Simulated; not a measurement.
**BeAl: from a guess to a relaxed structure**

Aim: relax a trial structure of BeAl and see where it ends.

Method: DFT PBE, scalar-relativistic, plane waves, PAW.

### 1 The system as given

Symmetry: P-6m2, No. 187, hexagonal system. Conventional cell: a = 2.790 Å, b = 2.790 Å, c = 2.745 Å, α = 90.00°, β = 90.00°, γ = 120.00°. Be (site symmetry -6m2) is surrounded by 6 Al at 2.12 Å. Al (site symmetry -6m2) has 6 Be at 2.12 Å as nearest neighbours.

Coordinates:

```
Be Al
1.0
     2.79034    0.00000    0.00000
    -1.39517    2.41651    0.00000
     0.00000    0.00000    2.74508
Be Al
1 1
Direct
  0.00000 0.00000 0.00000
  0.33333 0.66667 0.50000
```

A structure generator made this guess: species swapped into a database cell of MoP (P-6m2, No. 187), with Be on the Mo sites and Al on the P sites. The dimensions are guesses.

### 2 The guess as it stands, on a coarse mesh

input.yaml

```yaml
crystal:
  lattice:
    - [2.790345, 0.0, 0.0]
    - [-1.3951725, 2.41650965, 0.0]
    - [0.0, 0.0, 2.74507828]
  atoms:
    - { symbol: Be, position: [0.0, 0.0, 0.0] }
    - { symbol: Al, position: [0.33333333, 0.66666667, 0.5] }
basis:
  ecutwfc: 420
kpoints:
  mp_grid: { grid: [6, 6, 6] }
hamiltonian:
  xc: pbe
scf:
  occupations: { method: gaussian, width: 0.1 }
  lower_state_search: "off"
output:
  forces: true
  stress: true
  eigenvalues: true
```

The run is started by

```sh
dft run input.yaml --threads 1 --pin off --max-ram 2048MiB --backend cpu --events-out ev --progress --plain --runs-dir out
```

Standard output:

```text
[... 32 lines left out ...]
SCF 1 converged in 6 iterations: F = -627.809447 eV  dr2 = 1.16e-11
SCF converged after 6 iterations
Free energy (F): -627.809447 eV
Harris-Foulkes:  -627.809447 eV  (|F-HF|=5.80e-12)
Internal energy: -627.803323 eV  (E = F + TS)
E sigma→0 (E₀):  -627.806385 eV
Entropy (-TS):   -0.006125 eV (-3.062 meV/atom)
Fermi energy:    10.883754 eV
--- Per-component energies (eV) ---
  E_band       = 28.194168
  E_kinetic    = 53.470348
  E_local      = 15.782191  (includes V_loc(G=0)·N_el)
  E_nonlocal   = 17.865715
  E_hartree    = 0.773255
  E_xc         = -62.947194
  E_vxc        = -54.156490  (∫ρ·V_xc dr)
  E_paw        = -528.342482  (= ΣΔE_a)
  E_vpaw       = -6.314103  (= ΣTr[D̂ρ^β])
  E_aug_tail   = -0.000003  (compensation charges beyond the density's cutoff)
  E_ewald      = -124.405153
  E_smearing   = -0.006125  (= −TS)
  E_closure    = 0.000000  (closes the sum)
  Σ components = -627.809447   (vs F -627.809447, Δ=0.00e0)
--- Forces (eV/Å), atoms counted from 1 ---
  atom   1  Be     0.00000000     0.00000000     0.00000000
  atom   2  Al    -0.00000000    -0.00000000    -0.00000000
  max |Σ_I F_I| component: 9.25e-18 eV/Å
--- Stress (GPa, compression-positive) ---
       59.019254       0.000000       0.000000
        0.000000      59.019254       0.000000
        0.000000       0.000000      76.140124
  P = ⅓ Tr σ = 64.7262 GPa (647.262 kbar)
--- Band table (eV; the first three rows and the last of 28) ---
  k-point 0: bands = ["-2.0126", "13.0359", "15.9131", "16.3031", "16.3031", "21.2009", "21.2009"]
  k-point 1: bands = ["-1.5434", "9.4522", "16.7513", "16.7513", "20.0965", "21.6267", "21.6267"]
  k-point 2: bands = ["-0.1657", "5.5315", "17.9749", "17.9749", "22.8423", "22.8423", "24.6670"]
  k-point 27: bands = ["6.9246", "7.6415", "9.2944", "10.5056", "12.1413", "13.1545", "30.3194"]
```

Run time: 0.71 s. Hardware: 1 thread of Arm Neoverse V1, shared host; peak memory 0.24 GiB.

The probe gives pressure 64.7 GPa, largest force 0.00 eV/Å, gap on this mesh none (metal). A guess like this is first relaxed loosely on the coarse mesh.

### 3 A loose first relaxation

input.yaml, as its differences from that of step 2:

```diff
@@ -21 +21,6 @@
   eigenvalues: true
+relax:
+  adjacent_minimum: "off"
+  f_tol: 0.04
+  max_steps: 70
+  cell: { stress_tol: 0.4 }
```

The run is started by

```sh
dft run input.yaml --threads 1 --pin off --max-ram 2048MiB --backend cpu --events-out ev --progress --plain --runs-dir out
```

Standard output:

```text
Warning: RAYON_NUM_THREADS=1 ignored (pool sized by the plan → 1); use --threads N
Engine: dft, aarch64-unknown-linux-gnu
Pseudopotentials: kind: paw
Pseudopotential: Be, paw, valence charge 2, recommended cutoff 420 eV (normal), Be.paw
Pseudopotential: Al, paw, valence charge 3, recommended cutoff 420 eV (normal), Al.paw
Functional definition: PBE
  parameter kappa = 0.804
  parameter beta = 0.06672455060314922
  exchange = pbe_x(kappa = kappa, mu = beta*pi^2/3)
  correlation = pbe_c(beta = beta)
Crystal: 2 atoms, lattice volume = 18.510 Å³
Basis set: ecut = 420 eV, 381 PW (Γ), exchange–correlation on 40×40×40 points (8 copies of the dense FFT grid, shifted against one another)
Bands: 7, of which v1, the nominal top of the filled ones, is band 3 counted from 1 (2 counted from 0)
Symmetry: 12 space group operations
Space group: P-6m2 (ITA 187), of the structure as read, at distance tolerance 2.6e-5 Å
k-points: 28 of 216 (time reversal used)
Non-local potential: Be, projectors of the file, l = 0: 2, l = 1: 2, l = 2: 1
Non-local potential: Al, projectors of the file, l = 0: 2, l = 1: 2, l = 2: 1
PAW form: soft (Blöchl's): semilocal exchange-correlation on the pseudo side does not see the compensation charge
PAW one-centre angular grid: Be, 110 points (default); XC on 64 Gauss nodes
PAW one-centre angular grid: Al, 110 points (default); XC on 64 Gauss nodes
Initial density: superposition of atomic densities (neutral atoms: chi_scale 0, normalization atom), corrected by the library's trained network
Initial wavefunctions: pseudopotential atomic-orbital guess
Functional: x = pbe(κ = 0.804, μ = 0.2195149727645171), c = pbe(β = 0.06672455060314922)
SCF iter   1: F=—  HF=-627.810518 eV  |F-HF|=—  |Δ(HF+E_count)|=         —  Δρ=3.77e-3  dr2=3.21e-3  ethr=1.77e-3  ⟨swp⟩=5.8  Hψ=1736  notcnv=0
preconditioner: auto → none  [metal: Δε(μ)=0.039 eV  Ē_g=12.602 eV  σ=0.100 eV  W_gap=0.21  n_scr=0 (ndim 8)  ℏωp=19.3 eV  f_vac=0.000  D(μ)=1.20/eV (n_scr^D=8)]
SCF iter   2: F=—  HF=-627.809534 eV  |F-HF|=—  |Δ(HF+E_count)|=   9.84e-4  Δρ=1.34e-3  dr2=3.53e-4  ethr=6.43e-5  ⟨swp⟩=1.0  Hψ=420  notcnv=0
SCF iter   3: F=—  HF=-627.809413 eV  |F-HF|=—  |Δ(HF+E_count)|=   1.21e-4  Δρ=1.56e-4  dr2=1.62e-6  ethr=7.06e-6  ⟨swp⟩=2.1  Hψ=246  notcnv=0
SCF iter   4: F=—  HF=-627.809447 eV  |F-HF|=—  |Δ(HF+E_count)|=   3.42e-5  Δρ=1.79e-5  dr2=7.17e-8  ethr=3.25e-8  ⟨swp⟩=2.0  Hψ=245  notcnv=0
iter 5 did not close the SCF: its close was put off for the readings that it lacked (scf_convergence_deferred on its scf_iter line)
SCF iter   5: F=-627.809447 eV  HF=-627.809447 eV  |F-HF|=3.04e-10  |Δ(HF+E_count)|=   1.77e-8  Δρ=2.79e-6  dr2=1.28e-9  ethr=1.43e-9  ⟨swp⟩=2.0  Hψ=243  notcnv=0
SCF iter   6: F=-627.809447 eV  HF=-627.809447 eV  |F-HF|=6.14e-12  |Δ(HF+E_count)|=  8.58e-11  Δρ=3.61e-7  dr2=1.14e-11  ethr=2.56e-11  ⟨swp⟩=3.1  Hψ=830  notcnv=0
SCF 1 converged in 6 iterations: F = -627.809447 eV  dr2 = 1.14e-11
relax step   1: F+E_penalty+E_count = -627.80944721 eV  Δ(F+E_penalty+E_count) = +0.000e0 eV  max|allowed force component| = 9.252e-17 eV/Å  Δτ_max = 0.0000 Å  P = +64.726 GPa  Ω = 18.510 Å³  (6 SCF iters, dr2 threshold 1.00e-7 eV, accepted)
Crystal: 2 atoms, lattice volume = 21.358 Å³
Basis set: ecut = 420 eV, 405 PW (Γ), exchange–correlation on 40×40×40 points (8 copies of the dense FFT grid, shifted against one another)
Initial density: handed on by an earlier stage of this run
Initial wavefunctions: those handed on with the density
iter 1 solved again at ethr=7.64e-4 eV; its pass at ethr=3.10e-3 eV (dr2=3.82e-2 eV) is discarded
SCF iter   1: F=—  HF=-628.655320 eV  |F-HF|=—  |Δ(HF+E_count)|=         —  Δρ=1.12e-2  dr2=3.85e-2  ethr=7.64e-4  ⟨swp⟩=1.0  Hψ=1924  notcnv=0
preconditioner: auto → none  [insulator: Δε(μ)=0.141 eV  Ē_g=11.488 eV  σ=0.100 eV  W_gap=0.68  n_scr=0 (ndim 8)  ℏωp=18.0 eV  f_vac=0.000  D(μ)=0.68/eV (n_scr^D=2)  ε∞_Penn≈3.4]
SCF iter   2: F=—  HF=-628.637690 eV  |F-HF|=—  |Δ(HF+E_count)|=   1.76e-2  Δρ=3.55e-3  dr2=3.01e-3  ethr=7.64e-4  ⟨swp⟩=2.5  Hψ=302  notcnv=0
SCF iter   3: F=—  HF=-628.635299 eV  |F-HF|=—  |Δ(HF+E_count)|=   2.39e-3  Δρ=6.57e-4  dr2=6.82e-5  ethr=6.02e-5  ⟨swp⟩=1.9  Hψ=248  notcnv=0
SCF iter   4: F=—  HF=-628.635247 eV  |F-HF|=—  |Δ(HF+E_count)|=   5.28e-5  Δρ=4.35e-5  dr2=2.73e-7  ethr=1.36e-6  ⟨swp⟩=1.9  Hψ=246  notcnv=0
SCF iter   5: F=-628.635247 eV  HF=-628.635247 eV  |F-HF|=1.90e-9  |Δ(HF+E_count)|=   2.89e-8  Δρ=6.06e-6  dr2=5.15e-9  ethr=4.00e-9  ⟨swp⟩=5.3  Hψ=994  notcnv=0
SCF 2 converged in 5 iterations: F = -628.635247 eV  dr2 = 5.15e-9
relax step   2: F+E_penalty+E_count = -628.63524665 eV  Δ(F+E_penalty+E_count) = -8.258e-1 eV  max|allowed force component| = 1.388e-17 eV/Å  Δτ_max = 0.0000 Å  P = +31.580 GPa  Ω = 21.358 Å³  energy of the carried Pulay correction = -1.271e-3 eV  (5 SCF iters, dr2 threshold 2.00e-7 eV, accepted)
Crystal: 2 atoms, lattice volume = 23.640 Å³
Basis set: ecut = 420 eV, 419 PW (Γ), exchange–correlation on 40×40×40 points (8 copies of the dense FFT grid, shifted against one another)
iter 1 solved again at ethr=4.13e-4 eV; its pass at ethr=3.10e-3 eV (dr2=2.06e-2 eV) is discarded
SCF iter   1: F=—  HF=-628.985416 eV  |F-HF|=—  |Δ(HF+E_count)|=         —  Δρ=7.35e-3  dr2=2.08e-2  ethr=4.13e-4  ⟨swp⟩=1.0  Hψ=1874  notcnv=0
preconditioner: auto → none  [metal: Δε(μ)=0.098 eV  Ē_g=10.752 eV  σ=0.100 eV  W_gap=0.50  n_scr=2 (ndim 8)  ℏωp=17.1 eV  f_vac=0.000  D(μ)=0.93/eV (n_scr^D=8)]
SCF iter   2: F=—  HF=-628.976658 eV  |F-HF|=—  |Δ(HF+E_count)|=   8.76e-3  Δρ=2.00e-3  dr2=1.07e-3  ethr=4.13e-4  ⟨swp⟩=1.9  Hψ=244  notcnv=0
SCF iter   3: F=—  HF=-628.975773 eV  |F-HF|=—  |Δ(HF+E_count)|=   8.85e-4  Δρ=5.52e-4  dr2=6.28e-5  ethr=2.13e-5  ⟨swp⟩=1.6  Hψ=223  notcnv=0
SCF iter   4: F=—  HF=-628.975713 eV  |F-HF|=—  |Δ(HF+E_count)|=   5.99e-5  Δρ=5.63e-5  dr2=5.90e-7  ethr=1.26e-6  ⟨swp⟩=1.9  Hψ=246  notcnv=0
SCF iter   5: F=-628.975713 eV  HF=-628.975713 eV  |F-HF|=1.54e-9  |Δ(HF+E_count)|=   3.07e-7  Δρ=4.43e-6  dr2=2.61e-9  ethr=4.00e-9  ⟨swp⟩=5.2  Hψ=1006  notcnv=0
SCF 3 converged in 5 iterations: F = -628.975713 eV  dr2 = 2.61e-9
relax step   3: F+E_penalty+E_count = -628.97571315 eV  Δ(F+E_penalty+E_count) = -3.405e-1 eV  max|allowed force component| = 1.388e-17 eV/Å  Δτ_max = 0.0000 Å  P = +15.253 GPa  Ω = 23.640 Å³  energy of the carried Pulay correction = -2.156e-3 eV  (5 SCF iters, dr2 threshold 2.00e-7 eV, accepted)
[... from here on, the SCF cycles and remarks between the steps are left out ...]
relax step   4: F+E_penalty+E_count = -629.12035107 eV  Δ(F+E_penalty+E_count) = -1.446e-1 eV  max|allowed force component| = 9.252e-18 eV/Å  Δτ_max = 0.0000 Å  P = +5.465 GPa  Ω = 25.700 Å³  energy of the carried Pulay correction = -2.869e-3 eV  (5 SCF iters, dr2 threshold 2.00e-7 eV, accepted)
relax step   5: F+E_penalty+E_count = -629.16281794 eV  Δ(F+E_penalty+E_count) = -4.247e-2 eV  max|allowed force component| = 2.082e-17 eV/Å  Δτ_max = 0.0000 Å  P = +0.716 GPa  Ω = 26.900 Å³  energy of the carried Pulay correction = -3.237e-3 eV  (5 SCF iters, dr2 threshold 2.00e-7 eV, accepted)
relax step   6: F+E_penalty+E_count = -629.19238088 eV  Δ(F+E_penalty+E_count) = -2.956e-2 eV  max|allowed force component| = 2.544e-17 eV/Å  Δτ_max = 0.0000 Å  P = -0.460 GPa  Ω = 27.197 Å³  energy of the carried Pulay correction = -3.291e-3 eV  (5 SCF iters, dr2 threshold 2.00e-7 eV, accepted)
relax step   7: F+E_penalty+E_count = -629.30127330 eV  Δ(F+E_penalty+E_count) = -1.089e-1 eV  max|allowed force component| = 4.898e-17 eV/Å  Δτ_max = 0.0000 Å  P = -0.923 GPa  Ω = 27.120 Å³  energy of the carried Pulay correction = -3.222e-3 eV  (5 SCF iters, dr2 threshold 2.00e-7 eV, accepted)
relax step   8: F+E_penalty+E_count = -629.42008273 eV  Δ(F+E_penalty+E_count) = -1.188e-1 eV  max|allowed force component| = 2.197e-17 eV/Å  Δτ_max = 0.0000 Å  P = -2.174 GPa  Ω = 26.824 Å³  energy of the carried Pulay correction = -3.080e-3 eV  (5 SCF iters, dr2 threshold 2.00e-7 eV, accepted)
relax step   9: F+E_penalty+E_count = -629.54232013 eV  Δ(F+E_penalty+E_count) = -1.222e-1 eV  max|allowed force component| = 5.435e-17 eV/Å  Δτ_max = 0.0000 Å  P = -0.294 GPa  Ω = 25.705 Å³  energy of the carried Pulay correction = -2.654e-3 eV  (5 SCF iters, dr2 threshold 2.00e-7 eV, accepted)
relax step  10: F+E_penalty+E_count = -629.57831508 eV  Δ(F+E_penalty+E_count) = -3.599e-2 eV  max|allowed force component| = 4.163e-17 eV/Å  Δτ_max = 0.0000 Å  P = +0.995 GPa  Ω = 25.180 Å³  energy of the carried Pulay correction = -2.425e-3 eV  (5 SCF iters, dr2 threshold 2.00e-7 eV, accepted)
relax step  11: F+E_penalty+E_count = -629.57881702 eV  Δ(F+E_penalty+E_count) = -5.019e-4 eV  max|allowed force component| = 2.647e-17 eV/Å  Δτ_max = 0.0000 Å  P = -0.775 GPa  Ω = 25.618 Å³  energy of the carried Pulay correction = -2.563e-3 eV  (4 SCF iters, dr2 threshold 2.00e-7 eV, accepted)
relax step  12: F+E_penalty+E_count = -629.57939248 eV  Δ(F+E_penalty+E_count) = -5.755e-4 eV  max|allowed force component| = 3.354e-17 eV/Å  Δτ_max = 0.0000 Å  P = +0.055 GPa  Ω = 25.397 Å³  energy of the carried Pulay correction = -2.489e-3 eV  (4 SCF iters, dr2 threshold 2.00e-7 eV, accepted)
relax step  13: F+E_penalty+E_count = -629.64724515 eV  Δ(F+E_penalty+E_count) = -6.785e-2 eV  max|allowed force component| = 6.476e-17 eV/Å  Δτ_max = 0.0000 Å  P = +1.101 GPa  Ω = 25.397 Å³  stress off target by 2.83e0 GPa  SCF on the basis re-selected at this cell (its energy is not comparable with the rows above)  (6 SCF iters)
relax step  14: F+E_penalty+E_count = -629.64923565 eV  Δ(F+E_penalty+E_count) = -1.990e-3 eV  max|allowed force component| = 5.089e-17 eV/Å  Δτ_max = 0.0000 Å  P = +0.194 GPa  Ω = 25.634 Å³  energy of the carried Pulay correction = -1.063e-4 eV  (5 SCF iters, dr2 threshold 2.00e-7 eV, accepted)
relax step  15: F+E_penalty+E_count = -629.65036616 eV  Δ(F+E_penalty+E_count) = -1.131e-3 eV  max|allowed force component| = 3.469e-17 eV/Å  Δτ_max = 0.0000 Å  P = -0.201 GPa  Ω = 25.739 Å³  energy of the carried Pulay correction = -1.435e-4 eV  (5 SCF iters, dr2 threshold 2.00e-7 eV, accepted)
Basis set: ecut = 420 eV, 499 PW (Γ), exchange–correlation on 40×40×60 points (8 copies of the dense FFT grid, shifted against one another)
iter 1 solved again at ethr=7.82e-8 eV; its pass at ethr=3.10e-3 eV (dr2=3.91e-6 eV) is discarded
SCF iter   1: F=—  HF=-629.650545 eV  |F-HF|=—  |Δ(HF+E_count)|=         —  Δρ=1.95e-5  dr2=2.05e-8  ethr=7.82e-8  ⟨swp⟩=2.6  Hψ=2204  notcnv=0
preconditioner: auto → none  [insulator: Δε(μ)=0.246 eV  Ē_g=10.258 eV  σ=0.100 eV  W_gap=0.50  n_scr=2 (ndim 8)  ℏωp=16.4 eV  f_vac=0.000  D(μ)=0.32/eV (n_scr^D=0)  ε∞_Penn≈3.5]
SCF iter   2: F=—  HF=-629.650515 eV  |F-HF|=—  |Δ(HF+E_count)|=   2.92e-5  Δρ=9.59e-6  dr2=4.72e-9  ethr=4.09e-10  ⟨swp⟩=2.0  Hψ=267  notcnv=0
SCF iter   3: F=-629.650515 eV  HF=-629.650515 eV  |F-HF|=1.81e-11  |Δ(HF+E_count)|=   1.80e-8  Δρ=1.13e-6  dr2=2.62e-10  ethr=2.56e-11  ⟨swp⟩=4.5  Hψ=658  notcnv=0
SCF 16 converged in 3 iterations: F = -629.650515 eV  dr2 = 2.62e-10
relax step  16: F+E_penalty+E_count = -629.65051533 eV  Δ(F+E_penalty+E_count) = -1.492e-4 eV  max|allowed force component| = 3.469e-17 eV/Å  Δτ_max = 0.0000 Å  P = -0.197 GPa  Ω = 25.739 Å³  stress off target by 3.66e-1 GPa  SCF on the basis re-selected at this cell (its energy is not comparable with the rows above)  (3 SCF iters)
basis re-selected at this cell: Δ(F+E_penalty+E_count) = -1.492e-4 eV, ΔP = +0.004 GPa vs the last step (what re-selecting the basis moved, of the pressure what is left beyond the Pulay correction that the steps carried, after the strain that the cell walked since its last selection, with what the two solves' SCF thresholds leave and, on support functions, any second-order correction that the steps lacked; it is no measure of the basis error at this ecutwfc). The dense FFT grid was sized anew with the basis: this SCF ran on 20×20×30 points, the steps before it on 20×20×27, so part of this shift can come from that change (see relax.cell in the input reference). This SCF's stress stands 3.66e-1 GPa from its target on what of the cell is left free (relax.cell.stress_tol is 4.00e-1 GPa) and its largest allowed force component is 3.47e-17 eV/Å (relax.f_tol is 4.00e-2 eV/Å): within both
SCF converged after 3 iterations
Free energy (F): -629.650515 eV
Harris-Foulkes:  -629.650515 eV  (|F-HF|=1.81e-11)
Internal energy: -629.648927 eV  (E = F + TS)
E sigma→0 (E₀):  -629.649721 eV
Entropy (-TS):   -0.001588 eV (-0.794 meV/atom)
Fermi energy:    7.428406 eV
--- Per-component energies (eV) ---
  E_band       = 15.277051
  E_kinetic    = 41.698671
  E_local      = 11.831464  (includes V_loc(G=0)·N_el)
  E_nonlocal   = 15.002461
  E_hartree    = 0.390771
  E_xc         = -58.814258
  E_vxc        = -48.867830  (∫ρ·V_xc dr)
  E_paw        = -526.992264  (= ΣΔE_a)
  E_vpaw       = -5.169258  (= ΣTr[D̂ρ^β])
  E_aug_tail   = -0.000004  (compensation charges beyond the density's cutoff)
  E_ewald      = -112.765769
  E_smearing   = -0.001588  (= −TS)
  E_closure    = -0.000000  (closes the sum)
  Σ components = -629.650515   (vs F -629.650515, Δ=0.00e0)
--- Forces (eV/Å), atoms counted from 1 ---
  atom   1  Be     0.00000000    -0.00000000    -0.00000000
  atom   2  Al    -0.00000000     0.00000000     0.00000000
  max |Σ_I F_I| component: 4.16e-17 eV/Å
--- Stress (GPa, compression-positive) ---
       -0.112819       0.000000       0.000000
        0.000000      -0.112819       0.000000
        0.000000       0.000000      -0.366270
  P = ⅓ Tr σ = -0.1973 GPa (-1.973 kbar)
--- Band table (eV; the first three rows and the last of 28) ---
  k-point 0: bands = ["-3.5192", "3.7737", "6.1198", "17.3125", "17.3125", "21.3351", "21.3351"]
  k-point 1: bands = ["-3.3165", "2.2820", "8.0401", "17.4741", "17.4741", "21.4612", "21.4612"]
  k-point 2: bands = ["-2.7546", "0.4962", "11.0932", "17.8785", "17.8785", "19.0910", "21.5102"]
  k-point 27: bands = ["5.0076", "6.0407", "6.3840", "6.9361", "8.2361", "8.7107", "19.0296"]
--- Relaxed structure (14 steps of the walk, 14 accepted, 2 SCFs on fresh bases) ---
  F+E_penalty+E_count = -629.65051533 eV   max|allowed force component| = 3.469e-17 eV/Å   (the final SCF, on the basis selected at the relaxed cell)
  cell:  # Å, volume = 25.7388 Å³
    - [2.7098321058092587, -4.46936327489332e-18, -2.3004926845205686e-17]
    - [-1.3549160529046294, 2.3467834436214994, 1.150246342260283e-17]
    - [-2.263172657334997e-17, -1.5811923610269815e-32, 4.047375865130446]
  atoms:
    - { symbol: Be, position: [-1.8503717008154243e-17, -9.251858607474717e-18, 8.043663470990651e-34] }
    - { symbol: Al, position: [0.33333333333333326, 0.6666666666666665, 0.49999999999999994] }
```

Run time: 12 s. Hardware: 1 thread of Arm Neoverse V1, shared host; peak memory 0.26 GiB.

Relaxation path:

```csv
step,E - E(step 1) (eV/cell),largest force component (eV/Å),pressure (GPa),volume (Å³)
1,0.0000,0.0000,64.73,18.51
2,-0.8258,0.0000,31.58,21.36
3,-1.1663,0.0000,15.25,23.64
4,-1.3109,0.0000,5.47,25.70
5,-1.3534,0.0000,0.72,26.90
6,-1.3829,0.0000,-0.46,27.20
7,-1.4918,0.0000,-0.92,27.12
8,-1.6106,0.0000,-2.17,26.82
9,-1.7329,0.0000,-0.29,25.70
10,-1.7689,0.0000,0.99,25.18
11,-1.7694,0.0000,-0.78,25.62
12,-1.7699,0.0000,0.06,25.40
13,-1.8378,0.0000,1.10,25.40
14,-1.8398,0.0000,0.19,25.63
15,-1.8409,0.0000,-0.20,25.74
16,-1.8411,0.0000,-0.20,25.74
```

Step 1 is the start. Steps 13, 16 each repeat the geometry before them on a plane-wave basis chosen anew, so the energy can jump there without any move.

|  | before | after | change |
| --- | --- | --- | --- |
| a (Å) | 2.790 | 2.710 | -2.9 % |
| b (Å) | 2.790 | 2.710 | -2.9 % |
| c (Å) | 2.745 | 4.047 | +47.4 % |
| volume (Å³/atom) | 9.25 | 12.87 | +39.1 % |
| shortest distance (Å) | 2.116 | 2.558 | +20.9 % |
| space group (0.01 Å) | P-6m2 | P-6m2 | same |

Forces and stress were held to the start's 12 operations: a distortion of lower symmetry was not tested.

(Continued in part 2 of 2.)
